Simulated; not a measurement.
## CrBr2: the effect of functional

CrBr2:

```
CELL_PARAMETERS angstrom
3.66823 -1.79368 0.00000
3.66823 1.79368 0.00000
-0.71201 0.00000 6.33395
ATOMIC_POSITIONS crystal
Br 0.35423 0.35423 0.76677
Br 0.64577 0.64577 0.23323
Cr 0.00000 0.00000 0.00000
```

The cell is a database's computed one.

The cell isn't the ideal one: volume scaled by 0.94.

Alike in all runs:

```yaml
Program: an electronic-structure code
Task: single point
Potentials_or_basis: built-in PAW
k_mesh: 8 × 8 × 4
Occupations: fermi-dirac, width 0.05 eV
Spin: collinear spin, ferromagnetic start
Starting_moments: "[0.0, 0.0, 3.0] μB"
```

```tsv
functional	cutoff	gap on the mesh (eV)	pressure (GPa)	largest force (eV/Å)
LDA	420 eV (not typed: the program's choice for these potentials)	?	?	?
PBEsol	420 eV (not typed: the program's choice for these potentials)	0.40	-0.1	0.06
r2SCAN	500 eV (not typed: the program's choice for these potentials)	1.06	2.0	0.38
```

**Question.** What does the run with functional LDA give?

**Answer.** gap on the mesh 0.26 eV; pressure -2.1 GPa; largest force 0.17 eV/Å.

Caveats: the PAW data sets come from PBE, with cores solved anew for the run's functional, which leaves a small shift of forces and pressure; this functional lacks dispersion, which binds the layers, so the pressure and a relaxed spacing across them are unreliable (some runs); the magnetic or orbital state may not be the lowest (some runs).

A k mesh can miss the band edges.

Wall-clock times with 3 atoms in the input: LDA single point, 12 s; PBEsol single point, 13 s; r2SCAN single point, 41 s. They ran on 2 threads of AMD EPYC 7R43 (Zen 3). Launch command: `dft run input.yaml --threads 2 --pin off --max-ram 5632MiB --backend cpu --events-out ev --progress --plain --runs-dir out`. This isn't a like-for-like benchmark. The hosts were shared with other jobs. The program was a development build.
